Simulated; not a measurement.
**BGeH₆P: single points with varied inputs**

Aim: run BGeH₆P under a spread of inputs, and see what each costs and gives.

Method: the settings change from run to run; program: unnamed code, Gaussian basis.

### Step 1. The relaxed structure

The geometry comes from an earlier relaxation with PBE0-D4 in a triple-zeta def2 set; it is a stationary point, not always the lowest conformer.

SMILES `[BH2][GeH2][PH2]`, 9 atoms, charge 0, spin multiplicity 1.

Atoms are counted from 1 here; the program's logs count them from 0.

Bond lengths: B1–Ge2 2.049 Å, B1–H4 1.194 Å, B1–H5 1.194 Å, Ge2–P3 2.345 Å, Ge2–H6 1.540 Å, Ge2–H7 1.540 Å, P3–H8 1.421 Å, P3–H9 1.421 Å. Angles: Ge2–B1–H4 120.3°, Ge2–B1–H5 120.8°, H4–B1–H5 118.7°, B1–Ge2–P3 104.4°, B1–Ge2–H6 114.6°, B1–Ge2–H7 113.8°, P3–Ge2–H6 110.2°, P3–Ge2–H7 105.0°, H6–Ge2–H7 108.4°, Ge2–P3–H8 93.3°, Ge2–P3–H9 94.0°, H8–P3–H9 92.9°.

### Step 2. revPBE/cc-pVTZ

Options: unrestricted orbitals, D3(BJ) with three-body dispersion, relativity set to scalar, the search for lower states set to off.

The input, in.yaml:

```yaml
crystal:
  periodic: [false, false, false]
  atoms:
    - {symbol: B, position_ang: [-1.039907, 0.725094, -1.239590]}
    - {symbol: Ge, position_ang: [0.683317, 0.243273, -0.241808]}
    - {symbol: P, position_ang: [0.082793, -1.575227, 1.112256]}
    - {symbol: H, position_ang: [-1.367963, 0.108521, -2.207968]}
    - {symbol: H, position_ang: [-1.769026, 1.575633, -0.825947]}
    - {symbol: H, position_ang: [1.264970, 1.379222, 0.620499]}
    - {symbol: H, position_ang: [1.800992, -0.292921, -1.156065]}
    - {symbol: H, position_ang: [1.200163, -1.408859, 1.973495]}
    - {symbol: H, position_ang: [-0.766840, -0.801037, 1.948229]}
basis:
  gaussian: {orbitals: cc-pVTZ}
magnetization: {spin_polarized: true, initial_magnetization: 0}
hamiltonian: {xc: {name: revPBE}, dispersion: d3bjatm, pseudopotentials: {relativity: scalar}}
scf: {lower_state_search: off}
```

The run is started by

```bash
$ dft run in.yaml --threads 2 --pin off --events-out ev --progress --plain --max-ram 4352MiB
```

What it wrote:

```text
Functional definition: revPBE
  name "revPBE"
  cite "Zhang & Yang, Phys. Rev. Lett. 80, 890 (1998) doi:10.1103/PhysRevLett.80.890"
  cite "Perdew, Burke & Ernzerhof, Phys. Rev. Lett. 77, 3865 (1996) doi:10.1103/PhysRevLett.77.3865"
  parameter kappa = 1.245
  parameter beta = 0.06672455060314922
  exchange = pbe_x(kappa = kappa, mu = beta*pi^2/3)
  correlation = pbe_c(beta = beta)
these checks for a lower state are left out or cut short: stability, starts, cluster_reference, orbital_swaps, neighbouring_geometries, increment
1194 factors; their error is unknown
mean field evaluation 1: about -67059.3438 eV, gradient 2.1e1 eV
mean field evaluation 2: about -67059.7023 eV, gradient 2.0e1 eV
mean field evaluation 4: about -67061.7664 eV, gradient 1.3e0 eV
mean field evaluation 8: about -67061.7784 eV, gradient 3.6e-2 eV
mean field evaluation 16: about -67061.7548 eV, gradient 3.2e-4 eV
mean field -67061.75482749 eV, -2464.4740338201 hartree, gradient 4.2e-6 eV, S^2 0.000000; 0 other end points of the search recorded, 0 dependent functions left out
reference -67061.75488344 eV, -2464.4740358765 hartree; 29, 29 occupied and 162, 162 virtual orbitals, 1194 factors
Total energy: -67062.19047778 eV, -2464.4900436731 hartree
Relativity: scalar
Checks for a lower state left out: stability, starts, cluster_reference, orbital_swaps, neighbouring_geometries, increment
```

It took 4.6 s on 2 threads of Intel Xeon Platinum 8259CL at 2.50GHz, shared host.

⟨S²⟩ 0.000.

### Step 3. wB97X/def2-SVPD

This run has multiplicity 3, relativity set to none.

in.yaml, as its differences from that of step 2:

```diff
@@ -13,5 +13,4 @@
 basis:
-  gaussian: {orbitals: cc-pVTZ}
-magnetization: {spin_polarized: true, initial_magnetization: 0}
-hamiltonian: {xc: {name: revPBE}, dispersion: d3bjatm, pseudopotentials: {relativity: scalar}}
-scf: {lower_state_search: off}
+  gaussian: {orbitals: def2-SVPD}
+magnetization: {spin_polarized: true, initial_magnetization: 2}
+hamiltonian: {xc: {name: wB97X}, pseudopotentials: {relativity: none}}
```

Same command.

What it wrote (excerpt; [...] marks lines left out):

```text
Functional definition: wB97X
  name "wB97X"
  cite "Chai & Head-Gordon, J. Chem. Phys. 128, 084106 (2008) doi:10.1063/1.2834918"
  cite "Becke, J. Chem. Phys. 107, 8554 (1997) doi:10.1063/1.475007"
[...]
  # The coefficients of nought are those of the uniform gas.
[...]
      + exact_x_lr(omega)
[...]
      + integral(e_c_pw_opposite_spin*poly(b97_u_opposite, 1, cos1, cos2, cos3, cos4))
1213 factors; their error is unknown
452 factors; integrals over basis functions are off by at most 5.1e-6 eV
[...]
mean field -66567.00529064 eV, -2446.2923236941 hartree, gradient 5.8e-5 eV, S^2 2.010427; 2 other end points of the search recorded, 0 dependent functions left out
reference -66567.00525654 eV, -2446.2923224411 hartree; 30, 28 occupied and 100, 102 virtual orbitals, 1213 factors
Total energy: -66567.00525654 eV, -2446.2923224411 hartree
```

Run time: 29 s. Hardware: 2 threads of Intel Xeon Platinum 8259CL at 2.50GHz, shared host; peak memory 0.66 GiB.

⟨S²⟩ 2.010.

### Step 4. wB97X/aug-pcseg-2

Options: atoms shaken by 0.08 Å, density fitting with def2-universal-jkfit, a grid of angular degree 47, a point charge of 2.00 e beside it, the search for lower states set to full.

The input, in.yaml:

```yaml
crystal:
  periodic: [false, false, false]
  atoms:
    - {symbol: B, position_ang: [-0.942032, 0.840154, -1.410468]}
    - {symbol: Ge, position_ang: [0.458843, 0.297585, -0.214249]}
    - {symbol: P, position_ang: [0.062354, -1.576655, 1.085427]}
    - {symbol: H, position_ang: [-1.321128, -0.029327, -2.206162]}
    - {symbol: H, position_ang: [-1.801864, 1.703298, -0.760821]}
    - {symbol: H, position_ang: [1.249068, 1.344247, 0.643336]}
    - {symbol: H, position_ang: [1.747214, -0.303447, -1.073358]}
    - {symbol: H, position_ang: [1.096798, -1.402232, 2.047466]}
    - {symbol: H, position_ang: [-0.736099, -0.947738, 1.798042]}
basis:
  gaussian: {orbitals: aug-pcseg-2, fitting: {mean_field: def2-universal-jkfit}, final_grid: {core_spheres: 20, valence_spheres: 16, degree: 47}, point_charges: [{charge: 2.00, position_ang: [6.486, -0.187, -0.581]}]}
hamiltonian: {xc: {name: wB97X}}
scf: {lower_state_search: full}
output: {forces: true}
```

Launched as before.

What it wrote (excerpt; [...] marks lines left out):

```text
Functional definition: wB97X
  name "wB97X"
  cite "Chai & Head-Gordon, J. Chem. Phys. 128, 084106 (2008) doi:10.1063/1.2834918"
  cite "Becke, J. Chem. Phys. 107, 8554 (1997) doi:10.1063/1.475007"
[...]
  # The coefficients of nought are those of the uniform gas.
[...]
      + exact_x_lr(omega)
[...]
      + integral(e_c_pw_opposite_spin*poly(b97_u_opposite, 1, cos1, cos2, cos3, cos4))
577 factors; integrals over basis functions are off by at most 1.3e0 eV
577 factors; integrals over basis functions are off by at most 7.1e-3 eV
[...]
mean field -66581.69727776 eV, -2446.8322442623 hartree, gradient 5.3e-5 eV, S^2 0.000000; 0 other end points of the search recorded, 0 dependent functions left out
[...]
reference -66581.69720815 eV, -2446.8322417041 hartree; 29, 29 occupied and 264, 264 virtual orbitals, 577 factors
Total energy: -66581.69720815 eV, -2446.8322417041 hartree
Atom 0 at    -0.942032     0.840154    -1.410468 Å, force    -4.302753     0.514754     0.893686 eV/Å
Atom 1 at     0.458843     0.297585    -0.214249 Å, force     4.075242    -0.605665     0.790528 eV/Å
Atom 2 at     0.062354    -1.576655     1.085427 Å, force     3.178807    -2.849789    -2.955596 eV/Å
Atom 3 at    -1.321128    -0.029327    -2.206162 Å, force     0.315775     1.317920     0.153807 eV/Å
Atom 4 at    -1.801864     1.703298    -0.760821 Å, force     1.746199    -1.469622    -2.024275 eV/Å
Atom 5 at     1.249068     1.344247     0.643336 Å, force    -0.412994    -0.073980    -0.183804 eV/Å
Atom 6 at     1.747214    -0.303447    -1.073358 Å, force    -0.516359     0.362432     0.371719 eV/Å
Atom 7 at     1.096798    -1.402232     2.047466 Å, force     0.124954     0.192761    -0.362334 eV/Å
Atom 8 at    -0.736099    -0.947738     1.798042 Å, force    -3.936370     2.616417     3.332371 eV/Å
Dipole moment:    -0.749877     0.199150     0.076863 e Å
```

Run time: 27 s. Hardware: 2 threads of Intel Xeon Platinum 8259CL at 2.50GHz, shared host; peak memory 0.89 GiB.

Largest force 5.783 eV/Å, dipole 3.74 D.

### Step 5. SPW92/def2-TZVPP

Set apart from the defaults: the search for lower states set to off.

The input, in.yaml:

```yaml
crystal:
  periodic: [false, false, false]
  atoms:
    - {symbol: B, position_ang: [-1.039907, 0.725094, -1.239590]}
    - {symbol: Ge, position_ang: [0.683317, 0.243273, -0.241808]}
    - {symbol: P, position_ang: [0.082793, -1.575227, 1.112256]}
    - {symbol: H, position_ang: [-1.367963, 0.108521, -2.207968]}
    - {symbol: H, position_ang: [-1.769026, 1.575633, -0.825947]}
    - {symbol: H, position_ang: [1.264970, 1.379222, 0.620499]}
    - {symbol: H, position_ang: [1.800992, -0.292921, -1.156065]}
    - {symbol: H, position_ang: [1.200163, -1.408859, 1.973495]}
    - {symbol: H, position_ang: [-0.766840, -0.801037, 1.948229]}
basis:
  gaussian: {orbitals: def2-TZVPP}
hamiltonian: {xc: {name: SPW92}}
scf: {lower_state_search: off}
output: {forces: true}
```

The command is unchanged.

What it wrote (excerpt; [...] marks lines left out):

```text
Functional definition: SPW92
  name "SPW92"
  cite "Dirac, Proc. Camb. Phil. Soc. 26, 376 (1930) doi:10.1017/S0305004100016108"
  cite "Slater, Phys. Rev. 81, 385 (1951) doi:10.1103/PhysRev.81.385"
  cite "Perdew & Wang, Phys. Rev. B 45, 13244 (1992) doi:10.1103/PhysRevB.45.13244"
[...]
1168 factors; their error is unknown
[...]
mean field -66450.77949715 eV, -2442.0211045643 hartree, gradient 3.3e-6 eV, S^2 0.000000; 0 other end points of the search recorded, 0 dependent functions left out
[...]
reference -66450.77954070 eV, -2442.0211061647 hartree; 29, 29 occupied and 176, 176 virtual orbitals, 1168 factors
Total energy: -66450.77954070 eV, -2442.0211061647 hartree
Atom 0 at    -1.039907     0.725094    -1.239590 Å, force     0.455722    -0.152050     0.285956 eV/Å
Atom 1 at     0.683317     0.243273    -0.241808 Å, force    -0.379587     0.066973    -0.124149 eV/Å
Atom 2 at     0.082793    -1.575227     1.112256 Å, force    -0.051503    -0.145271    -0.413762 eV/Å
Atom 3 at    -1.367963     0.108521    -2.207968 Å, force    -0.026493    -0.119934    -0.155853 eV/Å
Atom 4 at    -1.769026     1.575633    -0.825947 Å, force    -0.092949     0.146873     0.092670 eV/Å
Atom 5 at     1.264970     1.379222     0.620499 Å, force     0.010288     0.006004     0.031813 eV/Å
Atom 6 at     1.800992    -0.292921    -1.156065 Å, force     0.008991    -0.047905     0.007949 eV/Å
Atom 7 at     1.200163    -1.408859     1.973495 Å, force     0.163405     0.097778     0.140282 eV/Å
Atom 8 at    -0.766840    -0.801037     1.948229 Å, force    -0.087874     0.147534     0.135094 eV/Å
Dipole moment:     0.008284     0.125277     0.047232 e Å
Checks for a lower state left out: stability, starts, cluster_reference, orbital_swaps, neighbouring_geometries, increment
```

Run time: 3.4 s. Hardware: 2 threads of Intel Xeon Platinum 8259CL at 2.50GHz, shared host.

Largest force 0.559 eV/Å, dipole 0.64 D.

### Step 6. wB97/pcseg-2

Options: a point charge of 2.00 e beside it, high accuracy.

in.yaml, as its differences from that of step 5:

```diff
@@ -13,5 +13,5 @@
 basis:
-  gaussian: {orbitals: def2-TZVPP}
-hamiltonian: {xc: {name: SPW92}}
-scf: {lower_state_search: off}
+  gaussian: {orbitals: pcseg-2, point_charges: [{charge: 2.00, position_ang: [5.465, -0.952, -0.603]}]}
+hamiltonian: {xc: {name: wB97}}
+accuracy: high
 output: {forces: true}
```

Same command.

What it wrote (excerpt; [...] marks lines left out):

```text
Functional definition: wB97
  name "wB97"
  cite "Chai & Head-Gordon, J. Chem. Phys. 128, 084106 (2008) doi:10.1063/1.2834918"
  cite "Becke, J. Chem. Phys. 107, 8554 (1997) doi:10.1063/1.475007"
[...]
  # The coefficients of nought are those of the uniform gas.
[...]
      + integral(e_c_pw_opposite_spin*poly(b97_u_opposite, 1, cos1, cos2, cos3, cos4))
3339 factors; integrals over basis functions are off by at most 6.6e-9 eV
727 factors; integrals over basis functions are off by at most 3.0e-9 eV
[...]
mean field -66586.18855882 eV, -2446.9972957970 hartree, gradient 2.6e-8 eV, S^2 0.000000; 0 other end points of the search recorded, 0 dependent functions left out
[...]
reference -66586.18855752 eV, -2446.9972957492 hartree; 29, 29 occupied and 162, 162 virtual orbitals, 3339 factors
Total energy: -66586.18855752 eV, -2446.9972957492 hartree
Atom 0 at    -1.039907     0.725094    -1.239590 Å, force    -0.236653     0.118117    -0.404510 eV/Å
Atom 1 at     0.683317     0.243273    -0.241808 Å, force    -0.671519     0.041473     0.724760 eV/Å
Atom 2 at     0.082793    -1.575227     1.112256 Å, force     0.162809     0.276156     0.052669 eV/Å
Atom 3 at    -1.367963     0.108521    -2.207968 Å, force     0.096745    -0.002322     0.080873 eV/Å
Atom 4 at    -1.769026     1.575633    -0.825947 Å, force     0.158227    -0.094754     0.097626 eV/Å
Atom 5 at     1.264970     1.379222     0.620499 Å, force     0.185965    -0.140976    -0.153651 eV/Å
Atom 6 at     1.800992    -0.292921    -1.156065 Å, force     0.627911    -0.130296    -0.176190 eV/Å
Atom 7 at     1.200163    -1.408859     1.973495 Å, force    -0.046754    -0.038449    -0.009045 eV/Å
Atom 8 at    -0.766840    -0.801037     1.948229 Å, force     0.115041    -0.097211    -0.176064 eV/Å
Dipole moment:    -0.742671     0.285131     0.112871 e Å
```

Run time: 72 s. Hardware: 2 threads of Intel Xeon Platinum 8259CL at 2.50GHz, shared host; peak memory 1.2 GiB.

Largest force 0.989 eV/Å, dipole 3.86 D.

(Continued in part 2 of 2.)
